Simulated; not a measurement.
# GaBN (doublet): wB97M-V, B2PLYP, RPA-PBE over vertical spin and charge gaps and displaced geometries, cc-pVDZ

How well do these functionals follow the top wave-function level for GaBN (doublet) over vertical spin and charge gaps and displaced geometries?

Method: cc-pVDZ, all electrons in the functionals, frozen cores in the correlation of double hybrids and RPA; program: unnamed code, Gaussian basis.

Plan: wB97M-V, B2PLYP, RPA-PBE, at charge 0, doublet; charge 0, quartet; charge 1, singlet; charge 1, triplet; displaced geometry v1; displaced geometry v2 (not every functional at every point).

38 further runs of the same task are left out: 7 for a known fault of the program, 12 that didn't finish, 19 set aside as unsound or not needed. Runs told in other sessions of the task aren't counted.

## 1. What is computed

The geometry is a PBE0/def2-TZVP stationary point (not a proven minimum). No spin-orbit coupling is included. The filled d shell of Ga may be among the frozen orbitals whatever the setting's name suggests.

3 atoms, charge 0, spin multiplicity 2.

Atoms are counted from 1 here; the program's logs count them from 0.

Bond lengths: B1–Ga2 1.914 Å, Ga2–N3 1.805 Å. Angles: B1–Ga2–N3 180.0°.

No dispersion term is added; wB97M-V holds VV10 nonlocal correlation.

The geometry shown and the zero of energy belong to the point charge 0, doublet. The yardstick, UCCSD(T), and other wave-function levels (R restricted, U unrestricted, valence and pair active spaces) come from earlier runs.

## 2. wB97M-V, charge 0, doublet

File in.yaml:

```yaml
crystal:
  periodic: [false, false, false]
  atoms:
    - {symbol: B, position_ang: [0.000000, 0.000000, 1.877417]}
    - {symbol: Ga, position_ang: [0.000000, 0.000000, -0.036400]}
    - {symbol: N, position_ang: [0.000000, 0.000000, -1.841017]}
basis:
  gaussian: {orbitals: cc-pVDZ}
magnetization: {spin_polarized: true, initial_magnetization: 1}
hamiltonian: {xc: {name: wB97M-V}}
output: {forces: true, orbitals: {seedname: orbitals}}
```

The run is started by

```
$ dft run in.yaml --threads 1 --pin off --events-out ev --progress --plain --max-ram 2393MiB
```

Output (excerpt; [...] marks lines left out):

```text
Functional definition: wB97M-V
  name "wB97M-V"
  cite "Mardirossian & Head-Gordon, J. Chem. Phys. 144, 214110 (2016) doi:10.1063/1.4952647"
  cite "Becke, J. Chem. Phys. 107, 8554 (1997) doi:10.1063/1.475007"
  cite "Vydrov & Van Voorhis, J. Chem. Phys. 133, 244103 (2010) doi:10.1063/1.3521275"
  # Of w^i u^j: cxij and so on, Table III.
[...]
  gx(w, u) = 1 - cx + cx01*u + cx10*w
  gss(w, u) = css00 + css04*u^4 + css10*w + css20*w^2 + css43*w^4*u^3
  gos(w, u) = cos00 + cos10*w + (cos20 + cos21*u)*w^2 + (cos60 + cos61*u)*w^6
[...]
      + integral(e_c_pw_mod_opposite_spin*gos(b97_w_opposite, b97_u_opposite)) + vv10(b, c)
593 factors; integrals over basis functions are off by at most 9.5e-4 eV
156 factors; integrals over basis functions are off by at most 6.7e-6 eV
[...]
mean field -54531.94958604 eV, -2004.0121842041 hartree, gradient 1.8e-5 eV, S^2 2.344276; 10 other end points of the search recorded, 0 dependent functions left out
[...]
reference -54531.94962110 eV, -2004.0121854925 hartree; 22, 21 occupied and 33, 34 virtual orbitals, 593 factors
Total energy: -54531.94962110 eV, -2004.0121854925 hartree
Atom 0 at     0.000000     0.000000     1.877417 Å, force    -0.000000     0.000000    -0.258345 eV/Å
Atom 1 at     0.000000     0.000000    -0.036400 Å, force     0.000000     0.000000     0.501937 eV/Å
Atom 2 at     0.000000     0.000000    -1.841017 Å, force     0.000000    -0.000000    -0.243592 eV/Å
Dipole moment:    -0.000000     0.000000     0.218163 e Å
```

Run time: 80 s. Hardware: 1 thread of Arm Neoverse V1, shared host; peak memory 0.26 GiB.

From the report: ⟨S²⟩ of the determinant 2.344 (pure doublet: 0.75). The determinant of wB97M-V (⟨S²⟩ 2.34) is far from a pure spin state, so its energy mixes those of several spin states; that is harmless only where they are near-degenerate.

## 3. wB97M-V, charge 0, quartet

Edit in.yaml of step 2 so:

```diff
@@ -8,3 +8,3 @@
   gaussian: {orbitals: cc-pVDZ}
-magnetization: {spin_polarized: true, initial_magnetization: 1}
+magnetization: {spin_polarized: true, initial_magnetization: 3}
 hamiltonian: {xc: {name: wB97M-V}}
```

Launched as before.

Output (excerpt; [...] marks lines left out):

```text
Functional definition: wB97M-V
  name "wB97M-V"
  cite "Mardirossian & Head-Gordon, J. Chem. Phys. 144, 214110 (2016) doi:10.1063/1.4952647"
  cite "Becke, J. Chem. Phys. 107, 8554 (1997) doi:10.1063/1.475007"
  cite "Vydrov & Van Voorhis, J. Chem. Phys. 133, 244103 (2010) doi:10.1063/1.3521275"
  # Of w^i u^j: cxij and so on, Table III.
[...]
  gx(w, u) = 1 - cx + cx01*u + cx10*w
  gss(w, u) = css00 + css04*u^4 + css10*w + css20*w^2 + css43*w^4*u^3
  gos(w, u) = cos00 + cos10*w + (cos20 + cos21*u)*w^2 + (cos60 + cos61*u)*w^6
[...]
      + integral(e_c_pw_mod_opposite_spin*gos(b97_w_opposite, b97_u_opposite)) + vv10(b, c)
593 factors; integrals over basis functions are off by at most 9.5e-4 eV
156 factors; integrals over basis functions are off by at most 6.7e-6 eV
[...]
mean field -54531.52603275 eV, -2003.9966189078 hartree, gradient 1.6e-5 eV, S^2 3.942494; 6 other end points of the search recorded, 0 dependent functions left out
[...]
reference -54531.52606877 eV, -2003.9966202312 hartree; 23, 20 occupied and 32, 35 virtual orbitals, 593 factors
Total energy: -54531.52606877 eV, -2003.9966202312 hartree
Atom 0 at     0.000000     0.000000     1.877417 Å, force    -0.000000    -0.000000     1.645869 eV/Å
Atom 1 at     0.000000     0.000000    -0.036400 Å, force     0.000000     0.000000    -2.158970 eV/Å
Atom 2 at     0.000000     0.000000    -1.841017 Å, force     0.000000    -0.000000     0.513101 eV/Å
Dipole moment:    -0.000000     0.000000     0.572468 e Å
```

Run time: 34 s. Hardware: 1 thread of Arm Neoverse V1, shared host.

From the report: ⟨S²⟩ of the determinant 3.942 (pure quartet: 3.75).

From charge 0, doublet: +40.9 kJ/mol.

## 4. wB97M-V, charge 1, singlet

Edit in.yaml of step 3 so:

```diff
@@ -8,4 +8,5 @@
   gaussian: {orbitals: cc-pVDZ}
-magnetization: {spin_polarized: true, initial_magnetization: 3}
+total_charge: 1
+magnetization: {spin_polarized: true, initial_magnetization: 0}
 hamiltonian: {xc: {name: wB97M-V}}
-output: {forces: true, orbitals: {seedname: orbitals}}
+output: {orbitals: {seedname: orbitals}}
```

Launched as before.

Output (excerpt; [...] marks lines left out):

```text
Functional definition: wB97M-V
  name "wB97M-V"
  cite "Mardirossian & Head-Gordon, J. Chem. Phys. 144, 214110 (2016) doi:10.1063/1.4952647"
  cite "Becke, J. Chem. Phys. 107, 8554 (1997) doi:10.1063/1.475007"
  cite "Vydrov & Van Voorhis, J. Chem. Phys. 133, 244103 (2010) doi:10.1063/1.3521275"
  # Of w^i u^j: cxij and so on, Table III.
[...]
  gx(w, u) = 1 - cx + cx01*u + cx10*w
  gss(w, u) = css00 + css04*u^4 + css10*w + css20*w^2 + css43*w^4*u^3
  gos(w, u) = cos00 + cos10*w + (cos20 + cos21*u)*w^2 + (cos60 + cos61*u)*w^6
[...]
      + integral(e_c_pw_mod_opposite_spin*gos(b97_w_opposite, b97_u_opposite)) + vv10(b, c)
593 factors; integrals over basis functions are off by at most 9.5e-4 eV
156 factors; integrals over basis functions are off by at most 6.7e-6 eV
[...]
mean field -54523.51010275 eV, -2003.7020389137 hartree, gradient 2.1e-5 eV, S^2 1.897344; 8 other end points of the search recorded, 0 dependent functions left out
reference -54523.51014088 eV, -2003.7020403146 hartree; 21, 21 occupied and 34, 34 virtual orbitals, 593 factors
Total energy: -54523.51014088 eV, -2003.7020403146 hartree
```

Wall time 64 s (1 thread of Arm Neoverse V1, shared host).

From the report: ⟨S²⟩ of the determinant 1.897 (pure singlet: 0.00). The determinant of wB97M-V (⟨S²⟩ 1.90) is far from a pure spin state, so its energy mixes those of several spin states; that is harmless only where they are near-degenerate.

From charge 0, doublet: +814.3 kJ/mol.

## 5. wB97M-V, charge 1, triplet

Edit in.yaml of step 4 so:

```diff
@@ -9,3 +9,3 @@
 total_charge: 1
-magnetization: {spin_polarized: true, initial_magnetization: 0}
+magnetization: {spin_polarized: true, initial_magnetization: 2}
 hamiltonian: {xc: {name: wB97M-V}}
```

Launched as before.

Output (excerpt; [...] marks lines left out):

```text
Functional definition: wB97M-V
  name "wB97M-V"
  cite "Mardirossian & Head-Gordon, J. Chem. Phys. 144, 214110 (2016) doi:10.1063/1.4952647"
  cite "Becke, J. Chem. Phys. 107, 8554 (1997) doi:10.1063/1.475007"
  cite "Vydrov & Van Voorhis, J. Chem. Phys. 133, 244103 (2010) doi:10.1063/1.3521275"
  # Of w^i u^j: cxij and so on, Table III.
[...]
  gx(w, u) = 1 - cx + cx01*u + cx10*w
  gss(w, u) = css00 + css04*u^4 + css10*w + css20*w^2 + css43*w^4*u^3
  gos(w, u) = cos00 + cos10*w + (cos20 + cos21*u)*w^2 + (cos60 + cos61*u)*w^6
[...]
      + integral(e_c_pw_mod_opposite_spin*gos(b97_w_opposite, b97_u_opposite)) + vv10(b, c)
593 factors; integrals over basis functions are off by at most 9.5e-4 eV
156 factors; integrals over basis functions are off by at most 6.7e-6 eV
[...]
mean field -54523.38254035 eV, -2003.6973510817 hartree, gradient 1.3e-5 eV, S^2 2.619743; 17 other end points of the search recorded, 0 dependent functions left out
reference -54523.38257915 eV, -2003.6973525077 hartree; 22, 20 occupied and 33, 35 virtual orbitals, 593 factors
Total energy: -54523.38257915 eV, -2003.6973525077 hartree
```

Wall time 68 s (1 thread of Arm Neoverse V1, shared host); peak memory 0.25 GiB.

From the report: ⟨S²⟩ of the determinant 2.620 (pure triplet: 2.00). The determinant of wB97M-V (⟨S²⟩ 2.62) is far from a pure spin state, so its energy mixes those of several spin states; that is harmless only where they are near-degenerate.

From charge 0, doublet: +826.6 kJ/mol.

## 6. wB97M-V, displaced geometry v1

File in.yaml:

```yaml
crystal:
  periodic: [false, false, false]
  atoms:
    - {symbol: B, position_ang: [-0.015433, -0.009008, 1.899057]}
    - {symbol: Ga, position_ang: [-0.016266, -0.025151, -0.025913]}
    - {symbol: N, position_ang: [0.031698, 0.034159, -1.873144]}
basis:
  gaussian: {orbitals: cc-pVDZ}
magnetization: {spin_polarized: true, initial_magnetization: 1}
hamiltonian: {xc: {name: wB97M-V}}
output: {orbitals: {seedname: orbitals}}
```

Same command.

Output (excerpt; [...] marks lines left out):

```text
Functional definition: wB97M-V
  name "wB97M-V"
  cite "Mardirossian & Head-Gordon, J. Chem. Phys. 144, 214110 (2016) doi:10.1063/1.4952647"
  cite "Becke, J. Chem. Phys. 107, 8554 (1997) doi:10.1063/1.475007"
  cite "Vydrov & Van Voorhis, J. Chem. Phys. 133, 244103 (2010) doi:10.1063/1.3521275"
  # Of w^i u^j: cxij and so on, Table III.
[...]
  gx(w, u) = 1 - cx + cx01*u + cx10*w
  gss(w, u) = css00 + css04*u^4 + css10*w + css20*w^2 + css43*w^4*u^3
  gos(w, u) = cos00 + cos10*w + (cos20 + cos21*u)*w^2 + (cos60 + cos61*u)*w^6
[...]
      + integral(e_c_pw_mod_opposite_spin*gos(b97_w_opposite, b97_u_opposite)) + vv10(b, c)
593 factors; integrals over basis functions are off by at most 9.4e-4 eV
157 factors; integrals over basis functions are off by at most 8.0e-6 eV
[...]
mean field -54531.93708685 eV, -2004.0117248672 hartree, gradient 2.3e-6 eV, S^2 2.399997; 12 other end points of the search recorded, 0 dependent functions left out
reference -54531.93712181 eV, -2004.0117261518 hartree; 22, 21 occupied and 33, 34 virtual orbitals, 593 factors
Total energy: -54531.93712181 eV, -2004.0117261518 hartree
```

It took 2 min on 1 thread of Arm Neoverse V1, shared host; peak memory 0.27 GiB.

From the report: ⟨S²⟩ of the determinant 2.400 (pure doublet: 0.75). The determinant of wB97M-V (⟨S²⟩ 2.40) is far from a pure spin state, so its energy mixes those of several spin states; that is harmless only where they are near-degenerate.

From charge 0, doublet: +1.2 kJ/mol.

## 7. B2PLYP, charge 0, doublet

File in.yaml:

```yaml
crystal:
  periodic: [false, false, false]
  atoms:
    - {symbol: B, position_ang: [0.000000, 0.000000, 1.877417]}
    - {symbol: Ga, position_ang: [0.000000, 0.000000, -0.036400]}
    - {symbol: N, position_ang: [0.000000, 0.000000, -1.841017]}
basis:
  gaussian: {orbitals: cc-pVDZ}
magnetization: {spin_polarized: true, initial_magnetization: 1}
hamiltonian: {xc: {name: B2PLYP}}
correlation: {electrons: outside_noble_gas}
```

Launched as before.

Output (excerpt; [...] marks lines left out):

```text
Functional definition: B2PLYP
  name "B2PLYP"
  cite "Grimme, J. Chem. Phys. 124, 034108 (2006) doi:10.1063/1.2148954"
  cite "Becke, Phys. Rev. A 38, 3098 (1988) doi:10.1103/PhysRevA.38.3098"
  cite "Lee, Yang & Parr, Phys. Rev. B 37, 785 (1988) doi:10.1103/PhysRevB.37.785"
[...]
593 factors; integrals over basis functions are off by at most 9.5e-4 eV
[...]
mean field -54520.20439285 eV, -2003.5805563155 hartree, gradient 3.4e-6 eV, S^2 2.483925; 13 other end points of the search recorded, 0 dependent functions left out
16 core orbitals not correlated: weight in the atoms' cores, before any rotation towards them, 0.860 or more for the frozen orbitals, at most 0.135 for the correlated occupied ones
reference -54520.20451579 eV, -2003.5805608333 hartree; 6, 5 occupied and 33, 34 virtual orbitals, 593 factors
second order -7.04350320 eV of doubles, -0.00000000 eV of singles
Total energy: -54522.10626165 eV, -2003.6504487047 hartree
```

Run time: 36 s. Hardware: 1 thread of Arm Neoverse V1, shared host.

From the report: ⟨S²⟩ of the determinant 2.484 (pure doublet: 0.75). The determinant of B2PLYP (⟨S²⟩ 2.48) is far from a pure spin state, so its energy mixes those of several spin states; that is harmless only where they are near-degenerate.

## 8. B2PLYP, charge 0, quartet

Edit in.yaml of step 7 so:

```diff
@@ -8,3 +8,3 @@
   gaussian: {orbitals: cc-pVDZ}
-magnetization: {spin_polarized: true, initial_magnetization: 1}
+magnetization: {spin_polarized: true, initial_magnetization: 3}
 hamiltonian: {xc: {name: B2PLYP}}
```

Launched as before.

Output (excerpt; [...] marks lines left out):

```text
Functional definition: B2PLYP
  name "B2PLYP"
  cite "Grimme, J. Chem. Phys. 124, 034108 (2006) doi:10.1063/1.2148954"
  cite "Becke, Phys. Rev. A 38, 3098 (1988) doi:10.1103/PhysRevA.38.3098"
  cite "Lee, Yang & Parr, Phys. Rev. B 37, 785 (1988) doi:10.1103/PhysRevB.37.785"
[...]
593 factors; integrals over basis functions are off by at most 9.5e-4 eV
[...]
mean field -54519.74598346 eV, -2003.5637100809 hartree, gradient 3.9e-6 eV, S^2 4.342512; 16 other end points of the search recorded, 0 dependent functions left out
16 core orbitals not correlated: weight in the atoms' cores, before any rotation towards them, 0.883 or more for the frozen orbitals, at most 0.111 for the correlated occupied ones
reference -54519.74610671 eV, -2003.5637146103 hartree; 7, 4 occupied and 32, 35 virtual orbitals, 593 factors
second order -7.19465490 eV of doubles, -0.00000000 eV of singles
Total energy: -54521.68866353 eV, -2003.6351022568 hartree
```

Run time: 28 s. Hardware: 1 thread of Arm Neoverse V1, shared host.

From the report: ⟨S²⟩ of the determinant 4.343 (pure quartet: 3.75). The determinant of B2PLYP (⟨S²⟩ 4.34) is far from a pure spin state, so its energy mixes those of several spin states; that is harmless only where they are near-degenerate.

From charge 0, doublet: +40.3 kJ/mol.

## 9. B2PLYP, charge 1, singlet

Edit in.yaml of step 8 so:

```diff
@@ -8,3 +8,4 @@
   gaussian: {orbitals: cc-pVDZ}
-magnetization: {spin_polarized: true, initial_magnetization: 3}
+total_charge: 1
+magnetization: {spin_polarized: true, initial_magnetization: 0}
 hamiltonian: {xc: {name: B2PLYP}}
```

The command is unchanged.

Output (excerpt; [...] marks lines left out):

```text
Functional definition: B2PLYP
  name "B2PLYP"
  cite "Grimme, J. Chem. Phys. 124, 034108 (2006) doi:10.1063/1.2148954"
  cite "Becke, Phys. Rev. A 38, 3098 (1988) doi:10.1103/PhysRevA.38.3098"
  cite "Lee, Yang & Parr, Phys. Rev. B 37, 785 (1988) doi:10.1103/PhysRevB.37.785"
[...]
593 factors; integrals over basis functions are off by at most 9.5e-4 eV
[...]
mean field -54512.12394815 eV, -2003.2836054498 hartree, gradient 1.1e-6 eV, S^2 1.945553; 8 other end points of the search recorded, 0 dependent functions left out
16 core orbitals not correlated: weight in the atoms' cores, before any rotation towards them, 0.909 or more for the frozen orbitals, at most 0.087 for the correlated occupied ones
reference -54512.12407876 eV, -2003.2836102498 hartree; 5, 5 occupied and 34, 34 virtual orbitals, 593 factors
second order -5.66200818 eV of doubles, -0.00000000 eV of singles
Total energy: -54513.65282097 eV, -2003.3397904897 hartree
```

It took 24 s on 1 thread of Arm Neoverse V1, shared host.

From the report: ⟨S²⟩ of the determinant 1.946 (pure singlet: 0.00). The determinant of B2PLYP (⟨S²⟩ 1.95) is far from a pure spin state, so its energy mixes those of several spin states; that is harmless only where they are near-degenerate.

From charge 0, doublet: +815.6 kJ/mol.

## 10. B2PLYP, charge 1, triplet

Edit in.yaml of step 9 so:

```diff
@@ -9,3 +9,3 @@
 total_charge: 1
-magnetization: {spin_polarized: true, initial_magnetization: 0}
+magnetization: {spin_polarized: true, initial_magnetization: 2}
 hamiltonian: {xc: {name: B2PLYP}}
```

The command is unchanged.

Output (excerpt; [...] marks lines left out):

```text
Functional definition: B2PLYP
  name "B2PLYP"
  cite "Grimme, J. Chem. Phys. 124, 034108 (2006) doi:10.1063/1.2148954"
  cite "Becke, Phys. Rev. A 38, 3098 (1988) doi:10.1103/PhysRevA.38.3098"
  cite "Lee, Yang & Parr, Phys. Rev. B 37, 785 (1988) doi:10.1103/PhysRevB.37.785"
[...]
593 factors; integrals over basis functions are off by at most 9.5e-4 eV
[...]
mean field -54511.94994137 eV, -2003.2772108184 hartree, gradient 1.8e-6 eV, S^2 2.833465; 18 other end points of the search recorded, 0 dependent functions left out
16 core orbitals not correlated: weight in the atoms' cores, before any rotation towards them, 0.907 or more for the frozen orbitals, at most 0.088 for the correlated occupied ones
reference -54511.95007118 eV, -2003.2772155891 hartree; 6, 4 occupied and 33, 35 virtual orbitals, 593 factors
second order -5.73663999 eV of doubles, -0.00000000 eV of singles
Total energy: -54513.49896398 eV, -2003.3341363496 hartree
```

Run time: 26 s. Hardware: 1 thread of Arm Neoverse V1, shared host.

From the report: ⟨S²⟩ of the determinant 2.833 (pure triplet: 2.00). The determinant of B2PLYP (⟨S²⟩ 2.83) is far from a pure spin state, so its energy mixes those of several spin states; that is harmless only where they are near-degenerate.

From charge 0, doublet: +830.5 kJ/mol.

## 11. B2PLYP, displaced geometry v1

File in.yaml:

```yaml
crystal:
  periodic: [false, false, false]
  atoms:
    - {symbol: B, position_ang: [-0.015433, -0.009008, 1.899057]}
    - {symbol: Ga, position_ang: [-0.016266, -0.025151, -0.025913]}
    - {symbol: N, position_ang: [0.031698, 0.034159, -1.873144]}
basis:
  gaussian: {orbitals: cc-pVDZ}
magnetization: {spin_polarized: true, initial_magnetization: 1}
hamiltonian: {xc: {name: B2PLYP}}
correlation: {electrons: outside_noble_gas}
```

Same command.

Output (excerpt; [...] marks lines left out):

```text
Functional definition: B2PLYP
  name "B2PLYP"
  cite "Grimme, J. Chem. Phys. 124, 034108 (2006) doi:10.1063/1.2148954"
  cite "Becke, Phys. Rev. A 38, 3098 (1988) doi:10.1103/PhysRevA.38.3098"
  cite "Lee, Yang & Parr, Phys. Rev. B 37, 785 (1988) doi:10.1103/PhysRevB.37.785"
[...]
593 factors; integrals over basis functions are off by at most 9.4e-4 eV
[...]
mean field -54520.22369629 eV, -2003.5812657037 hartree, gradient 2.9e-6 eV, S^2 2.521177; 14 other end points of the search recorded, 0 dependent functions left out
16 core orbitals not correlated: weight in the atoms' cores, before any rotation towards them, 0.881 or more for the frozen orbitals, at most 0.114 for the correlated occupied ones
reference -54520.22381989 eV, -2003.5812702459 hartree; 6, 5 occupied and 33, 34 virtual orbitals, 593 factors
second order -6.99560647 eV of doubles, -0.00000000 eV of singles
Total energy: -54522.11263363 eV, -2003.6506828707 hartree
```

Run time: 86 s. Hardware: 1 thread of Arm Neoverse V1, shared host.

From the report: ⟨S²⟩ of the determinant 2.521 (pure doublet: 0.75). The determinant of B2PLYP (⟨S²⟩ 2.52) is far from a pure spin state, so its energy mixes those of several spin states; that is harmless only where they are near-degenerate.

From charge 0, doublet: -0.6 kJ/mol.

## 12. B2PLYP, displaced geometry v2

File in.yaml:

```yaml
crystal:
  periodic: [false, false, false]
  atoms:
    - {symbol: B, position_ang: [0.084376, 0.005225, 1.872415]}
    - {symbol: Ga, position_ang: [-0.080498, 0.013599, -0.029809]}
    - {symbol: N, position_ang: [-0.003878, -0.018825, -1.842606]}
basis:
  gaussian: {orbitals: cc-pVDZ}
magnetization: {spin_polarized: true, initial_magnetization: 1}
hamiltonian: {xc: {name: B2PLYP}}
correlation: {electrons: outside_noble_gas}
```

Same command.

Output (excerpt; [...] marks lines left out):

```text
Functional definition: B2PLYP
  name "B2PLYP"
  cite "Grimme, J. Chem. Phys. 124, 034108 (2006) doi:10.1063/1.2148954"
  cite "Becke, Phys. Rev. A 38, 3098 (1988) doi:10.1103/PhysRevA.38.3098"
  cite "Lee, Yang & Parr, Phys. Rev. B 37, 785 (1988) doi:10.1103/PhysRevB.37.785"
[...]
593 factors; integrals over basis functions are off by at most 9.3e-4 eV
[...]
mean field -54520.20411570 eV, -2003.5805461304 hartree, gradient 3.9e-6 eV, S^2 2.493246; 15 other end points of the search recorded, 0 dependent functions left out
16 core orbitals not correlated: weight in the atoms' cores, before any rotation towards them, 0.865 or more for the frozen orbitals, at most 0.130 for the correlated occupied ones
reference -54520.20423821 eV, -2003.5805506326 hartree; 6, 5 occupied and 33, 34 virtual orbitals, 593 factors
second order -7.01599051 eV of doubles, -0.00000000 eV of singles
Total energy: -54522.09855565 eV, -2003.6501655144 hartree
```

It took 54 s on 1 thread of Arm Neoverse V1, shared host.

From the report: ⟨S²⟩ of the determinant 2.493 (pure doublet: 0.75). The determinant of B2PLYP (⟨S²⟩ 2.49) is far from a pure spin state, so its energy mixes those of several spin states; that is harmless only where they are near-degenerate.

From charge 0, doublet: +0.7 kJ/mol.

(Part 1 of 2 ends here.)
